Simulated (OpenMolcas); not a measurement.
# Yb³⁺ among point charges: CASSCF levels and susceptibility

How does a field of 6 point charges split the states of Yb³⁺, and what χT follows?

Method: state-averaged CASSCF, spin-orbit coupling by RASSI with atomic mean-field integrals. Code: OpenMolcas 26.06.

**1. Starting point**

| Quantity | Value |
| --- | --- |
| Species | Yb³⁺ (ytterbium, Z = 70, 67 electrons) |
| Basis | ANO-RCC-VTZP [8s7p5d3f2g1h], 104 functions |
| Scalar Hamiltonian | DKH2, point nucleus |
| Inactive shells | 1s 2s 2p 3s 3p 3d 4s 4p 4d 5s 5p |
| Active space | 13 electrons in 7 orbitals (4f) |
| Some configurations of this space | 4f¹³ |
| Orbitals | optimised for the highest spin of each parity, averaged over all roots |

The outer shells:

4f13
```
4f [↑↓][↑↓][↑↓][↑↓][↑↓][↑↓][↑ ]
```

The ion sits among 6 point charges of -0.25 e arranged as a trigonal prism (D3h), 2.37 Å from the ion, with a polar angle of 46.6° against the regular 49.1°.

The work runs as a chain of OpenMolcas steps in one folder; each step below is one input file. Labels, J, g values, rates, χT and fits are worked out afterwards by a script from the matrices that RASSI stores.

**2. GATEWAY and SEWARD: basis and integrals**

File a.inp:

```
&GATEWAY
Coord
1

Yb 0.0 0.0 0.0
Basis=ANO-RCC-VTZP
Group=NoSym
NoMove
AngMom=0.0 0.0 0.0
AMFI
XField
6 Angstrom 0
1.723260 0.000000 1.627044 -0.250000
-0.861630 1.492387 1.627044 -0.250000
-0.861630 -1.492387 1.627044 -0.250000
1.723260 0.000000 -1.627044 -0.250000
-0.861630 1.492387 -1.627044 -0.250000
-0.861630 -1.492387 -1.627044 -0.250000
&SEWARD
```

Run with:

```sh
$ OMP_NUM_THREADS=1 MOLCAS_MEM=2252 MOLCAS_PROJECT=a pymolcas a.inp > a.log
```

The log of the run:

```text
Basis set label: YB.ANO-RCC...8S7P5D3F2G1H.

      Electronic valence basis set:
      ------------------
      Associated Effective Charge  70.000000 au
      Associated Actual Charge     70.000000 au
      Nuclear Model: Point charge

      Shell  nPrim  nBasis  Cartesian Spherical Contaminant
         s      25       8        X
         p      22       7        X
         d      15       5                 X
         f      11       3                 X
         g       4       2                 X
         h       2       1                 X
                  Relativistic Douglas-Kroll-Hess integrals:
                    - DKH order of Hamiltonian: 2
                    - DKH order of Properties : 0
                  Atomic mean-field integrals
```

**3. Reference wave functions, doublets, 7 roots**

File a.inp:

```
&RASSCF
FileOrb=start.orb
Symmetry=1
Spin=2
nActEl=13 0 0
Inactive=27
Ras2=7
CIRoot=7 7 1
SDav=7
CIMx=300
Iter=120 100
PrWF=0.3
OrbListing=Nothing
MaxOrb=0
>>> COPY $Project.JobIph JOB001
```

Run with:

```sh
$ OMP_NUM_THREADS=1 MOLCAS_MEM=2252 MOLCAS_PROJECT=a pymolcas a.inp > a.log
```

start.orb holds the contracted functions of the basis, ordered by shell, or the orbitals of the step before.

The log of the run (excerpt; [...] marks lines left out):

```text
[...]
      Number of active orbitals                  7
[...]
      Spin quantum number                      0.5
[...]
      Active orbitals                            7
[...]
      Number of CSFs                             7
      Number of root(s) required                 7
[...]
      Convergence after 17 iterations
[...]
      Natural orbitals and occupation numbers for root  1
      sym 1:   2.000000   2.000000   2.000000   1.000000   2.000000   2.000000   2.000000
      Natural orbitals and occupation numbers for root  2
      sym 1:   2.000000   2.000000   1.000000   2.000000   2.000000   2.000000   2.000000
      Natural orbitals and occupation numbers for root  3
      sym 1:   2.000000   2.000000   2.000000   2.000000   1.000000   2.000000   2.000000
::    RASSCF root number  1 Total energy: -14046.07634209
::    RASSCF root number  2 Total energy: -14046.07628784
::    RASSCF root number  3 Total energy: -14046.07628784
::    RASSCF root number  4 Total energy: -14046.07600226
::    RASSCF root number  5 Total energy: -14046.07600226
::    RASSCF root number  6 Total energy: -14046.07522365
::    RASSCF root number  7 Total energy: -14046.07521370
```

**4. RASSI: spin-orbit coupling between the states**

File a.inp:

```
&RASSI
NrOfJobIphs=1 7
1 2 3 4 5 6 7
IphNames
JOB001
EJob
SpinOrbit
DIPRint=1.0
SOCoupling=1000.0
Subsets=2
Property=9
'ANGMOM' 1 'ANGMOM' 2 'ANGMOM' 3 'MLTPL  1' 1 'MLTPL  1' 2 'MLTPL  1' 3
'AMFI' 1 'AMFI' 2 'AMFI' 3
SOProperty=3
'ANGMOM' 1 'ANGMOM' 2 'ANGMOM' 3
```

The log of the run (excerpt; [...] marks lines left out):

```text
SPIN-FREE ENERGIES:
  (Shifted by EMIN (a.u.) =     -14046.0763420910)
 SF State       Relative EMIN(au)   Rel lowest level(eV)    D:o, cm**(-1)      L_eff
     1             0.0000000000        0.0000000000              0.0000         3.0
     2             0.0000542512        0.0014762514             11.9068         3.0
     3             0.0000542512        0.0014762514             11.9068         3.0
     4             0.0003398267        0.0092471545             74.5833         3.0
     5             0.0003398267        0.0092471545             74.5833         3.0
     6             0.0011184406        0.0304343193            245.4693         3.0
     7             0.0011283956        0.0307052077            247.6542         3.0
     Dipole printing threshold changed to   1.00000000E+00
[...]
Eigenvalues of complex Hamiltonian:
   -----------------------------------
  (Shifted by EMIN (a.u.) =     -14046.0763420910)
 SO State       Relative EMIN(au)   Rel lowest level(eV)    D:o, cm**(-1)     J-value
     1            -0.0200965569        0.0000000000              0.0000         3.5
     2            -0.0200965569        0.0000000000              0.0000         3.5
     3            -0.0199837517        0.0030695863             24.7579         3.2
     4            -0.0199837517        0.0030695863             24.7579         3.2
     5            -0.0196655290        0.0117288684             94.5997         2.6
     6            -0.0196655290        0.0117288684             94.5997         2.6
     7            -0.0189828117        0.0303065514            244.4388         1.4
     8            -0.0189828117        0.0303065514            244.4388         1.4
     9             0.0268576261        1.2776884119          10305.2520         2.5
    10             0.0268576261        1.2776884119          10305.2520         2.5
    11             0.0270825385        1.2838085878          10354.6146         2.1
[...]
```

Time for these steps: 8.9 s (1 thread of Arm Neoverse V2, shared host).

Spin-free states, with their symmetry labels:

| state | degeneracy | E (cm-1) | free-ion L (%) |
| --- | --- | --- | --- |
| 2A2 | 1 | 0 | F (100) |
| 2E | 2 | 12 | F (100) |
| 2E | 2 | 75 | F (100) |
| 2A1 | 1 | 245 | F (100) |
| 2A2 | 1 | 248 | F (100) |

With spin-orbit coupling:

```json
{"E (cm-1)": "0.0", "Degeneracy": "2", "Label": "E1/2", "2S+1": "2", "J": "3.50", "abs mJ (%)": "1/2 (100)", "g": "1.14 4.57 4.57"}
{"E (cm-1)": "24.8", "Degeneracy": "2", "Label": "E3/2", "2S+1": "2", "J": "3.50", "abs mJ (%)": "3/2 (100)", "g": "0.00 0.00 3.43"}
{"E (cm-1)": "94.6", "Degeneracy": "2", "Label": "E1/2", "2S+1": "2", "J": "3.50", "abs mJ (%)": "5/2 (100)", "g": "0.02 0.02 5.72"}
{"E (cm-1)": "244.4", "Degeneracy": "2", "Label": "E1/2", "2S+1": "2", "J": "3.50", "abs mJ (%)": "7/2 (100)", "g": "0.02 0.02 8.00"}
{"E (cm-1)": "10305", "Degeneracy": "2", "Label": "E1/2", "2S+1": "2", "J": "2.50", "abs mJ (%)": "1/2 (100)", "g": "0.86 2.57 2.57"}
{"E (cm-1)": "10355", "Degeneracy": "2", "Label": "E3/2", "2S+1": "2", "J": "2.50", "abs mJ (%)": "3/2 (100)", "g": "0.00 0.00 2.57"}
{"E (cm-1)": "10517", "Degeneracy": "2", "Label": "E1/2", "2S+1": "2", "J": "2.50", "abs mJ (%)": "5/2 (100)", "g": "0.00 0.00 4.28"}
```

Labels of spin-orbit levels are those of the rotation subgroup (D3 for D3h). Principal g values are given for doublets only; a zero marks a field direction without first-order Zeeman splitting.

Powder χT (cm³ K/mol): 1.49 at 2 K, 1.69 at 5 K, 1.98 at 10 K, 2.24 at 20 K, 2.43 at 50 K, 2.51 at 100 K, 2.54 at 150 K, 2.55 at 200 K, 2.56 at 250 K, 2.56 at 300 K.

Stevens parameters of the J = 7/2 multiplet, 244 cm⁻¹ wide (cm⁻¹): B20 = 6.871e+00, B40 = 2.202e-02, B60 = -3.455e-05, B66 = 4.411e-04.

Orbitals of the lowest block (energies include the constant potential of the surroundings):

| shell | space | energy (hartree) | mean occupation | ⟨r²⟩ (bohr²) |
| --- | --- | --- | --- | --- |
| 1s | inactive | -2262.5320 | 2.000 | 0.000497 |
| 2s | inactive | -389.1755 | 2.000 | 0.00812 |
| 2p | inactive | -344.0841 | 6.000 | 0.00664 |
| 3s | inactive | -90.5573 | 2.000 | 0.0534 |
| 3p | inactive | -76.6148 | 6.000 | 0.0538 |
| 3d | inactive | -59.0819 | 10.000 | 0.0451 |
| 4s | inactive | -19.6108 | 2.000 | 0.269 |
| 4p | inactive | -14.9155 | 6.000 | 0.305 |
| 4d | inactive | -8.5076 | 10.000 | 0.365 |
| 4f | RAS2 |  | 13.000 | 0.665 |
| 5s | inactive | -3.2584 | 2.000 | 1.65 |
| 5p | inactive | -2.0275 | 6.000 | 2.23 |

**5. Summary of results**

```
                                            quantity                              value
                                              method                             CASSCF
                              spin-free ground state    2A2, 1-fold in its orbital part
first state of the same spin within the active space                    2E at 11.9 cm⁻¹
                                        lowest level  2-fold E1/2, g = 1.14, 4.57, 4.57
                                          next level                          24.8 cm⁻¹
                                         χT at 300 K                     2.56 cm³ K/mol
                           effective moment at 300 K                            4.53 μB
```

The spin-free ground state (2A2) comes to 100 % from free-ion F terms and keeps the highest spin of the shell. This is an electrostatic model: the charges have no orbitals.
